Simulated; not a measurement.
**BiTe: vacancy-rich cells**

The task, for BiTe: take atoms out of a supercell and find what the vacancies cost and do.

Method: DFT PBE, scalar-relativistic, plane waves, PAW.

2 further runs of the same task are left out: 2 set aside as unsound or not needed.

## (1) The system as given

Symmetry: Fm-3m, No. 225, cubic system. Conventional cell: a = 6.502 Å, b = 6.502 Å, c = 6.502 Å, α = 90.00°, β = 90.00°, γ = 90.00°. Bi (site symmetry m-3m) is surrounded by 6 Te at 3.25 Å. Te (site symmetry m-3m) has 6 Bi at 3.25 Å as nearest neighbours.

As a file:

```cif
data_structure
_symmetry_space_group_name_H-M 'Fm-3m'
_symmetry_Int_Tables_number 225
_cell_length_a 6.5024
_cell_length_b 6.5024
_cell_length_c 6.5024
_cell_angle_alpha 90.000
_cell_angle_beta 90.000
_cell_angle_gamma 90.000
_cell_volume 274.93
loop_
_atom_site_label
_atom_site_type_symbol
_atom_site_symmetry_multiplicity
_atom_site_Wyckoff_symbol
_atom_site_fract_x
_atom_site_fract_y
_atom_site_fract_z
_atom_site_occupancy
Bi1 Bi 4 a 0.00000 0.00000 0.00000 1
Te1 Te 4 b 0.50000 0.00000 0.00000 1
```

It is the result of an earlier relaxation at this level (volume 34.37 Å³/atom; gap on the mesh: none (metal)).

Its energy, with the smearing taken to zero, is -19376.6529 eV for the 2-atom cell on a 12×12×12 mesh; differences below count from it.

## (2) Next cell: 2 of 8 Te atoms taken out at random

From a supercell with 8 Te sites, 2 are emptied at random; the cell stays neutral and all atoms are shaken by 0.02 Å.

The cell holds 8 Bi, 6 Te: a = 9.196 Å, b = 9.196 Å, c = 9.196 Å, α = 60.00°, β = 60.00°, γ = 60.00°.

## (3) Relaxing on a coarse mesh

Cell and atoms move without symmetry, on a coarse mesh with loose thresholds.

Input file input.yaml:

```yaml
crystal:
  lattice:
    - [0.0, 6.5023883176, -6.5023883176]
    - [-6.5023883176, 0.0, -6.5023883176]
    - [-6.5023883176, 6.5023883176, 0.0]
  atoms:
    - { symbol: Bi, position: [0.5056675451, 0.0002888563, 0.5009320868] }
    - { symbol: Bi, position: [0.9990935863, 0.9997081408, 0.503319337] }
    - { symbol: Bi, position: [0.5009847928, 0.4988956741, 0.5018899222] }
    - { symbol: Bi, position: [0.9989149573, 0.503333544, 0.5011044628] }
    - { symbol: Bi, position: [0.4989632108, 0.0004242866, 0.998349363] }
    - { symbol: Bi, position: [0.9987568629, 0.0008626865, 0.0010999112] }
    - { symbol: Bi, position: [0.4971943774, 0.5060921657, 0.9991581041] }
    - { symbol: Bi, position: [0.0034096279, 0.4944524123, 0.9999864006] }
    - { symbol: Te, position: [0.7490680612, 0.7546136886, 0.2476806355] }
    - { symbol: Te, position: [0.2470270049, 0.747592922, 0.2497465032] }
    - { symbol: Te, position: [0.7542815486, 0.2514579686, 0.2480413038] }
    - { symbol: Te, position: [0.755120239, 0.7496103093, 0.7502451268] }
    - { symbol: Te, position: [0.2467675809, 0.7513459431, 0.7506779026] }
    - { symbol: Te, position: [0.7494860995, 0.2531587463, 0.7483369268] }
  symmetry: { detect: false }
basis:
  ecutwfc: 420
kpoints:
  mp_grid: { grid: [2, 2, 2], shift: [0.5, 0.5, 0.5] }
hamiltonian:
  xc: pbe
scf:
  occupations: { method: gaussian, width: 0.1 }
  lower_state_search: "off"
output:
  forces: true
  stress: true
  eigenvalues: true
relax:
  adjacent_minimum: "off"
  f_tol: 0.04
  max_steps: 50
  cell: { stress_tol: 0.3 }
```

Run with:

```console
dft run input.yaml --threads 4 --pin off --max-ram 9216MiB --backend cpu --events-out ev --progress --plain --runs-dir out
```

Log, shortened:

```text
Warning: RAYON_NUM_THREADS=4 ignored (pool sized by the plan → 4); use --threads N
[...]
Pseudopotentials: kind: paw
Pseudopotential: Bi, paw, valence charge 15, recommended cutoff 420 eV (normal), Bi.paw
Pseudopotential: Te, paw, valence charge 16, recommended cutoff 420 eV (normal), Te.paw
Functional definition: PBE
[...]
Crystal: 14 atoms, lattice volume = 549.856 Å³
Basis set: ecut = 420 eV, 10849 PW (Γ), exchange–correlation on 128×128×128 points (8 copies of the dense FFT grid, shifted against one another)
Bands: 130, of which v1, the nominal top of the filled ones, is band 108 counted from 1 (107 counted from 0)
Symmetry: 1 space group operations
k-points: 4 of 8 (time reversal used)
[...]
relax step  22: F+E_penalty+E_count = -141053.09970637 eV  Δ(F+E_penalty+E_count) = -5.531e-2 eV  max|allowed force component| = 2.126e-1 eV/Å  Δτ_max = 0.1960 Å  P = +0.012 GPa  Ω = 524.621 Å³  energy of the carried Pulay correction = +3.875e-3 eV  (7 SCF iters, dr2 threshold 1.40e-6 eV, accepted)
[...]
relax step  27: F+E_penalty+E_count = -141053.48845705 eV  Δ(F+E_penalty+E_count) = -1.686e-2 eV  max|allowed force component| = 2.134e-1 eV/Å  Δτ_max = 0.1063 Å  P = -0.180 GPa  Ω = 524.772 Å³  energy of the carried Pulay correction = +3.851e-3 eV  (6 SCF iters, dr2 threshold 1.40e-6 eV, accepted)
relax step  28: F+E_penalty+E_count = -141053.55369329 eV  Δ(F+E_penalty+E_count) = -6.524e-2 eV  max|allowed force component| = 2.555e-1 eV/Å  Δτ_max = 0.2000 Å  P = +0.310 GPa  Ω = 522.877 Å³  energy of the carried Pulay correction = +4.150e-3 eV  (7 SCF iters, dr2 threshold 1.40e-6 eV, accepted)
```

## (4) The output, continued: 2 of 8 Te atoms taken out at random

Output, continued:

```text
relax step  29: F+E_penalty+E_count = -141053.56919234 eV  Δ(F+E_penalty+E_count) = -1.550e-2 eV  max|allowed force component| = 1.050e-1 eV/Å  Δτ_max = 0.0708 Å  P = +0.028 GPa  Ω = 528.253 Å³  energy of the carried Pulay correction = +3.306e-3 eV  (6 SCF iters, dr2 threshold 1.40e-6 eV, accepted)
relax step  30: F+E_penalty+E_count = -141053.58033991 eV  Δ(F+E_penalty+E_count) = -1.115e-2 eV  max|allowed force component| = 7.355e-2 eV/Å  Δτ_max = 0.0666 Å  P = -0.012 GPa  Ω = 529.568 Å³  energy of the carried Pulay correction = +3.101e-3 eV  (6 SCF iters, dr2 threshold 6.89e-7 eV, accepted)
relax step  31: F+E_penalty+E_count = -141053.58286258 eV  Δ(F+E_penalty+E_count) = -2.523e-3 eV  max|allowed force component| = 4.561e-2 eV/Å  Δτ_max = 0.0288 Å  P = -0.026 GPa  Ω = 529.758 Å³  energy of the carried Pulay correction = +3.072e-3 eV  (6 SCF iters, dr2 threshold 3.38e-7 eV, accepted)
relax step  32: F+E_penalty+E_count = -141053.58405542 eV  Δ(F+E_penalty+E_count) = -1.193e-3 eV  max|allowed force component| = 1.392e-2 eV/Å  Δτ_max = 0.0239 Å  P = -0.011 GPa  Ω = 530.745 Å³  energy of the carried Pulay correction = +2.918e-3 eV  (6 SCF iters, dr2 threshold 1.30e-7 eV, accepted)
Initial wavefunctions: pseudopotential atomic-orbital guess (no wavefunctions were taken with the density)
iter 1 solved again at ethr=2.92e-7 eV; its pass at ethr=3.10e-3 eV (dr2=6.32e-4 eV) is discarded
SCF iter   1: F=—  HF=-141053.578905 eV  |F-HF|=—  |Δ(HF+E_count)|=         —  Δρ=1.33e-4  dr2=4.14e-6  ethr=2.92e-7  ⟨swp⟩=4.0  Hψ=3613  notcnv=0
preconditioner: auto → Resta (q_TF=auto, 2.349 Å⁻¹)  ε∞=4.0  [insulator: Δε(μ)=0.643 eV  Ē_g=8.141 eV  σ=0.100 eV  W_gap=1.00  n_scr=118 (ndim 8)  ℏωp=14.1 eV  f_vac=0.066  D(μ)=0.00/eV (n_scr^D=0)  ε∞_Penn≈4.0]
SCF iter   2: F=—  HF=-141053.580477 eV  |F-HF|=—  |Δ(HF+E_count)|=   1.57e-3  Δρ=6.75e-5  dr2=1.06e-6  ethr=1.92e-9  ⟨swp⟩=2.0  Hψ=952  notcnv=0
SCF iter   3: F=—  HF=-141053.581091 eV  |F-HF|=—  |Δ(HF+E_count)|=   6.14e-4  Δρ=4.99e-6  dr2=4.08e-8  ethr=4.88e-10  ⟨swp⟩=2.5  Hψ=911  notcnv=0
SCF iter   4: F=-141053.581093 eV  HF=-141053.581093 eV  |F-HF|=2.95e-8  |Δ(HF+E_count)|=   2.65e-6  Δρ=8.36e-7  dr2=3.86e-9  ethr=2.33e-12  ⟨swp⟩=9.5  Hψ=2652  notcnv=0
SCF 33 converged in 4 iterations: F = -141053.581093 eV  dr2 = 3.86e-9
relax step  33: F+E_penalty+E_count = -141053.58109335 eV  Δ(F+E_penalty+E_count) = +2.962e-3 eV  max|allowed force component| = 1.393e-2 eV/Å  Δτ_max = 0.0000 Å  P = -0.011 GPa  Ω = 530.745 Å³  stress off target by 2.21e-2 GPa  SCF on the basis re-selected at this cell (its energy is not comparable with the rows above)  (4 SCF iters)
basis re-selected at this cell: Δ(F+E_penalty+E_count) = +2.962e-3 eV, ΔP = -0.000 GPa vs the last step (what re-selecting the basis moved, of the pressure what is left beyond the Pulay correction that the steps carried, after the strain that the cell walked since its last selection, with what the two solves' SCF thresholds leave and, on support functions, any second-order correction that the steps lacked; it is no measure of the basis error at this ecutwfc). This SCF's stress stands 2.21e-2 GPa from its target on what of the cell is left free (relax.cell.stress_tol is 3.00e-1 GPa) and its largest allowed force component is 1.39e-2 eV/Å (relax.f_tol is 4.00e-2 eV/Å): within both
SCF converged after 4 iterations
Free energy (F): -141053.581093 eV
Harris-Foulkes:  -141053.581093 eV  (|F-HF|=2.95e-8)
Internal energy: -141053.581092 eV  (E = F + TS)
E sigma→0 (E₀):  -141053.581093 eV
Entropy (-TS):   -0.000001 eV (-0.000 meV/atom)
Fermi energy:    8.075431 eV
--- Per-component energies (eV) ---
  E_band       = -2709.395559
  E_kinetic    = 3490.730866
  E_local      = -22230.609412  (includes V_loc(G=0)·N_el)
  E_nonlocal   = 2620.555109
  E_hartree    = 9875.812352
  E_xc         = -1952.650349
  E_vxc        = -1773.434360  (∫ρ·V_xc dr)
  E_paw        = -113278.298907  (= ΣΔE_a)
  E_vpaw       = -4568.261526  (= ΣTr[D̂ρ^β])
  E_aug_tail   = -0.004591  (compensation charges beyond the density's cutoff)
  E_ewald      = -19579.116159
  E_smearing   = -0.000001  (= −TS)
  E_closure    = -0.000000  (closes the sum)
  Σ components = -141053.581093   (vs F -141053.581093, Δ=0.00e0)
--- Forces (eV/Å), atoms counted from 1 ---
  atom   1  Bi    -0.00259067    -0.00423287     0.00878742
  atom   2  Bi     0.00315089    -0.00168408     0.00160164
  atom   3  Bi     0.00383223     0.01173910    -0.00190322
  atom   4  Bi     0.00113666    -0.00645137     0.00853486
  atom   5  Bi     0.00467562    -0.00269608     0.00246386
  atom   6  Bi     0.00807809     0.00606086    -0.00007080
  atom   7  Bi     0.00549370    -0.00124833    -0.00112831
  atom   8  Bi     0.00027439    -0.01393028    -0.00525873
  atom   9  Te    -0.01003988     0.01053808    -0.00013031
  atom  10  Te     0.00072298    -0.00185975     0.00130855
  atom  11  Te     0.00236462     0.00714622     0.00278513
  atom  12  Te    -0.00343885    -0.00367310     0.00741305
  atom  13  Te    -0.00504401     0.00792125    -0.01264878
  atom  14  Te    -0.00861393    -0.00763228    -0.01175447
  max |Σ_I F_I| component: 2.63e-6 eV/Å
--- Stress (GPa, compression-positive) ---
       -0.016846      -0.003011       0.005236
       -0.003011      -0.016383       0.005034
        0.005236       0.005034      -0.000576
  P = ⅓ Tr σ = -0.0113 GPa (-0.113 kbar)
--- Band table (eV) ---
  k-point 0: bands = ["-28.9878", "-28.9825", "-28.9428", "-28.9341", "-28.9294", "-28.9274", "-28.9218", "-28.8649", "-28.8491", "-28.8352", "-28.7366", "-28.7315", "-28.6845", "-28.6615", "-28.6587", "-28.6487", "-28.6388", "-28.6244", "-28.5821", "-28.5787", "-28.5318", "-28.5074", "-28.4792", "-28.4048", "-28.4010", "-28.2430", "-28.2062", "-28.1870", "-28.0857", "-28.0844", "-15.4355", "-15.4146", "-15.4062", "-15.3983", "-15.3815", "-15.3019", "-15.2816", "-15.2356", "-15.2335", "-15.2138", "-15.0899", "-15.0835", "-15.0716", "-15.0516", "-15.0492", "-15.0447", "-15.0366", "-15.0225", "-15.0195", "-15.0120", "-14.9881", "-14.9857", "-14.9823", "-14.9609", "-14.9592", "-14.8356", "-14.8249", "-14.7861", "-14.7767", "-14.7617", "-14.4061", "-14.4035", "-14.3802", "-14.3606", "-14.3558", "-14.1746", "-14.1663", "-14.1518", "-14.1150", "-14.1135", "-4.9316", "-4.0741", "-3.4645", "-3.4063", "-3.2846", "-3.2286", "-2.9223", "-2.6160", "-2.2019", "-2.0356", "-1.9195", "-1.5756", "-1.4424", "-0.3456", "3.3744", "3.4861", "3.5754", "4.7016", "4.7836", "4.9201", "5.0076", "5.1409", "5.2066", "5.3637", "5.4668", "5.5987", "5.8609", "6.1168", "6.1985", "6.3870", "6.6375", "6.7410", "6.8182", "6.9308", "7.0598", "7.4102", "7.5807", "7.7524", "8.5421", "8.6760", "8.8333", "9.0687", "9.2344", "9.4222", "9.6387", "9.8534", "9.9239", "10.0508", "10.2112", "10.3321", "10.6740", "10.7872", "10.8504", "10.9966", "11.5960", "12.0433", "12.4052", "13.0773", "13.3422", "13.5728"]
  k-point 1: bands = ["-28.9878", "-28.9825", "-28.9428", "-28.9341", "-28.9294", "-28.9274", "-28.9218", "-28.8649", "-28.8491", "-28.8352", "-28.7366", "-28.7315", "-28.6845", "-28.6615", "-28.6587", "-28.6487", "-28.6388", "-28.6244", "-28.5821", "-28.5787", "-28.5318", "-28.5074", "-28.4792", "-28.4048", "-28.4010", "-28.2430", "-28.2062", "-28.1870", "-28.0857", "-28.0844", "-15.4355", "-15.4146", "-15.4061", "-15.3983", "-15.3814", "-15.3019", "-15.2816", "-15.2355", "-15.2336", "-15.2138", "-15.0896", "-15.0836", "-15.0716", "-15.0516", "-15.0492", "-15.0447", "-15.0368", "-15.0225", "-15.0191", "-15.0118", "-14.9882", "-14.9858", "-14.9830", "-14.9607", "-14.9591", "-14.8356", "-14.8249", "-14.7862", "-14.7767", "-14.7617", "-14.4061", "-14.4035", "-14.3802", "-14.3606", "-14.3558", "-14.1746", "-14.1663", "-14.1518", "-14.1150", "-14.1135", "-4.5819", "-4.3010", "-3.9414", "-3.7029", "-3.3088", "-3.0848", "-2.7095", "-2.4966", "-2.1359", "-2.0080", "-1.8087", "-1.4441", "-1.0738", "-0.7173", "3.6660", "3.7583", "3.9225", "4.2736", "4.4160", "4.5027", "4.6746", "5.0338", "5.1170", "5.2079", "5.5163", "5.6187", "5.8074", "5.9410", "6.1049", "6.2670", "6.5074", "6.5900", "6.8248", "6.9202", "7.2058", "7.3134", "7.4716", "7.7380", "8.3950", "8.9160", "9.1422", "9.3441", "9.5482", "9.6658", "9.9238", "10.0366", "10.2906", "10.5852", "10.6881", "10.7824", "10.8826", "10.9305", "11.1695", "11.4287", "11.6796", "12.3086", "12.6769", "13.0367", "13.1359", "13.2132"]
  k-point 2: bands = ["-28.9878", "-28.9825", "-28.9428", "-28.9341", "-28.9294", "-28.9274", "-28.9218", "-28.8649", "-28.8491", "-28.8352", "-28.7366", "-28.7315", "-28.6845", "-28.6615", "-28.6587", "-28.6487", "-28.6388", "-28.6244", "-28.5821", "-28.5787", "-28.5318", "-28.5074", "-28.4792", "-28.4048", "-28.4010", "-28.2430", "-28.2062", "-28.1870", "-28.0857", "-28.0844", "-15.4355", "-15.4146", "-15.4062", "-15.3983", "-15.3814", "-15.3019", "-15.2816", "-15.2356", "-15.2336", "-15.2138", "-15.0896", "-15.0836", "-15.0715", "-15.0516", "-15.0492", "-15.0447", "-15.0366", "-15.0222", "-15.0191", "-15.0122", "-14.9881", "-14.9857", "-14.9830", "-14.9607", "-14.9592", "-14.8357", "-14.8249", "-14.7861", "-14.7766", "-14.7618", "-14.4061", "-14.4035", "-14.3802", "-14.3606", "-14.3558", "-14.1747", "-14.1663", "-14.1517", "-14.1150", "-14.1135", "-4.6387", "-4.3343", "-3.7113", "-3.5830", "-3.3960", "-3.2005", "-2.7944", "-2.6433", "-2.0214", "-1.9938", "-1.7536", "-1.5195", "-1.1449", "-0.5443", "3.5956", "3.6926", "3.9565", "4.2663", "4.4610", "4.6372", "4.6864", "4.8803", "5.2285", "5.2793", "5.5272", "5.6371", "5.7571", "5.9201", "6.0279", "6.3415", "6.5157", "6.6187", "6.7724", "6.8731", "7.0509", "7.3160", "7.3842", "7.7052", "8.6573", "9.0222", "9.1549", "9.2774", "9.4362", "9.5150", "9.7008", "10.0368", "10.2223", "10.3769", "10.7892", "10.8607", "10.9294", "11.0994", "11.4728", "11.7845", "11.8284", "12.1970", "12.2994", "12.8054", "13.1076", "13.2635"]
  k-point 3: bands = ["-28.9878", "-28.9825", "-28.9428", "-28.9341", "-28.9294", "-28.9274", "-28.9218", "-28.8649", "-28.8491", "-28.8352", "-28.7366", "-28.7315", "-28.6845", "-28.6615", "-28.6587", "-28.6487", "-28.6388", "-28.6244", "-28.5821", "-28.5787", "-28.5318", "-28.5074", "-28.4792", "-28.4048", "-28.4010", "-28.2430", "-28.2062", "-28.1870", "-28.0857", "-28.0844", "-15.4354", "-15.4146", "-15.4061", "-15.3983", "-15.3815", "-15.3019", "-15.2816", "-15.2355", "-15.2336", "-15.2138", "-15.0897", "-15.0837", "-15.0716", "-15.0516", "-15.0492", "-15.0447", "-15.0368", "-15.0226", "-15.0193", "-15.0119", "-14.9882", "-14.9857", "-14.9823", "-14.9610", "-14.9591", "-14.8357", "-14.8249", "-14.7863", "-14.7766", "-14.7618", "-14.4061", "-14.4035", "-14.3802", "-14.3606", "-14.3558", "-14.1746", "-14.1663", "-14.1517", "-14.1150", "-14.1135", "-4.5461", "-4.3594", "-3.9632", "-3.6677", "-3.3125", "-3.0339", "-2.6929", "-2.4783", "-2.2213", "-2.0058", "-1.8279", "-1.4596", "-1.0154", "-0.7325", "3.7263", "3.8105", "3.8755", "4.2032", "4.2896", "4.5453", "4.6896", "4.9999", "5.1387", "5.2957", "5.5535", "5.7047", "5.8040", "5.8880", "6.0166", "6.3057", "6.4508", "6.6741", "6.8431", "6.9101", "7.0784", "7.3729", "7.5408", "7.6944", "8.4245", "8.8674", "9.1167", "9.4493", "9.5512", "9.7100", "9.9136", "10.0984", "10.3271", "10.4303", "10.5636", "10.6561", "10.8583", "10.9450", "11.1830", "11.5975", "11.7645", "12.1646", "12.8527", "13.0743", "13.1188", "13.1906"]
--- Relaxed structure (32 steps of the walk, 32 accepted, 1 SCFs on fresh bases) ---
  F+E_penalty+E_count = -141053.58109335 eV   max|allowed force component| = 1.393e-2 eV/Å   (the final SCF, on the basis selected at the relaxed cell)
  cell:  # Å, volume = 530.7455 Å³
    - [-0.20548631733186928, 6.518390517163603, -6.590041336048133]
    - [-6.529879775232061, 0.25594800927211225, -6.53957964410789]
    - [-6.567038753108644, 6.5050878030999435, -0.21878903139552897]
  atoms:
    - { symbol: Bi, position: [0.4709864440019718, 0.050012943354903416, 0.4519825284485333] }
    - { symbol: Bi, position: [1.0211043602936443, 1.0522219053020099, 0.4773196827837327] }
    - { symbol: Bi, position: [0.2613907257133784, 0.26285523545735184, 0.7212083063337361] }
    - { symbol: Bi, position: [1.0208287915725338, 0.5325823761971703, 0.48743007996493504] }
    - { symbol: Bi, position: [0.5249702431157861, 0.031887993389951186, 0.9970386200411232] }
    - { symbol: Bi, position: [1.003405191904606, 0.03381000130352352, -0.04850826876171804] }
    - { symbol: Bi, position: [0.5209013285927263, 0.5480517014725781, 0.9757676811177822] }
    - { symbol: Bi, position: [0.22095171554133564, 0.3243363617412696, 1.180436645428584] }
    - { symbol: Te, position: [0.7550083869908563, 0.7592867550782516, 0.21811749340085773] }
    - { symbol: Te, position: [0.23767641142226448, 0.7910676021008691, 0.20610516724902972] }
    - { symbol: Te, position: [0.744524528984172, 0.26127256769374696, 0.2162167128425786] }
    - { symbol: Te, position: [0.7364586247423179, 0.7991605813130598, 0.6962235516293415] }
    - { symbol: Te, position: [0.2477982640487293, 0.7729956297868645, 0.7130665839593704] }
    - { symbol: Te, position: [0.7387304776756826, 0.2922956900084509, 0.7081632019621099] }
```

Run time: 7.8 min. Hardware: 4 threads of Arm Neoverse V1, shared host; peak memory 1.6 GiB.

The steps of the relaxation, one in 2:

| step | energy from step 1 (eV/cell) | largest force component (eV/Å) | pressure (GPa) | volume (Å³) |
| --- | --- | --- | --- | --- |
| 1 | 0.0000 | 0.2141 | -1.79 | 549.86 |
| 3 | -1.0351 | 0.4009 | 0.80 | 481.49 |
| 5 | -1.6088 | 0.3132 | 0.32 | 479.18 |
| 7 | -2.0429 | 0.4625 | -0.02 | 488.13 |
| 9 | -2.4035 | 0.3184 | 0.37 | 495.61 |
| 11 | -2.8611 | 0.4909 | 0.22 | 511.43 |
| 13 | -3.2163 | 0.2046 | 0.02 | 517.04 |
| 15 | -3.3921 | 0.1130 | -0.06 | 516.74 |
| 17 | -3.4807 | 0.2282 | 0.22 | 512.51 |
| 19 | -3.5144 | 0.1834 | -0.27 | 525.09 |
| 21 | -3.6036 | 0.1537 | -0.08 | 522.88 |
| 23 | -3.7578 | 0.3263 | -0.05 | 525.90 |
| 25 | -3.9917 | 0.1904 | -0.02 | 527.33 |
| 27 | -4.0476 | 0.2134 | -0.18 | 524.77 |
| 29 | -4.1284 | 0.1050 | 0.03 | 528.25 |
| 31 | -4.1421 | 0.0456 | -0.03 | 529.76 |
| 33 | -4.1403 | 0.0139 | -0.01 | 530.75 |

Step 1 is the start. Step 33 repeats the geometry before on a plane-wave basis chosen anew for that cell, so the energy can jump there without any move; the table keeps such jumps.

| input's cell | before | after | change |
| --- | --- | --- | --- |
| a (Å) | 9.196 | 9.271 | +0.8 % |
| b (Å) | 9.196 | 9.245 | +0.5 % |
| c (Å) | 9.196 | 9.246 | +0.5 % |
| α (°) | 60.00 | 57.46 | -2.54° |
| β (°) | 60.00 | 58.18 | -1.82° |
| γ (°) | 60.00 | 57.46 | -2.54° |
| volume (Å³/atom) | 39.28 | 37.91 | -3.5 % |

Largest move: Bi3, 3.08 Å, apart from the change of the cell.

(Continued in part 2 of 3.)
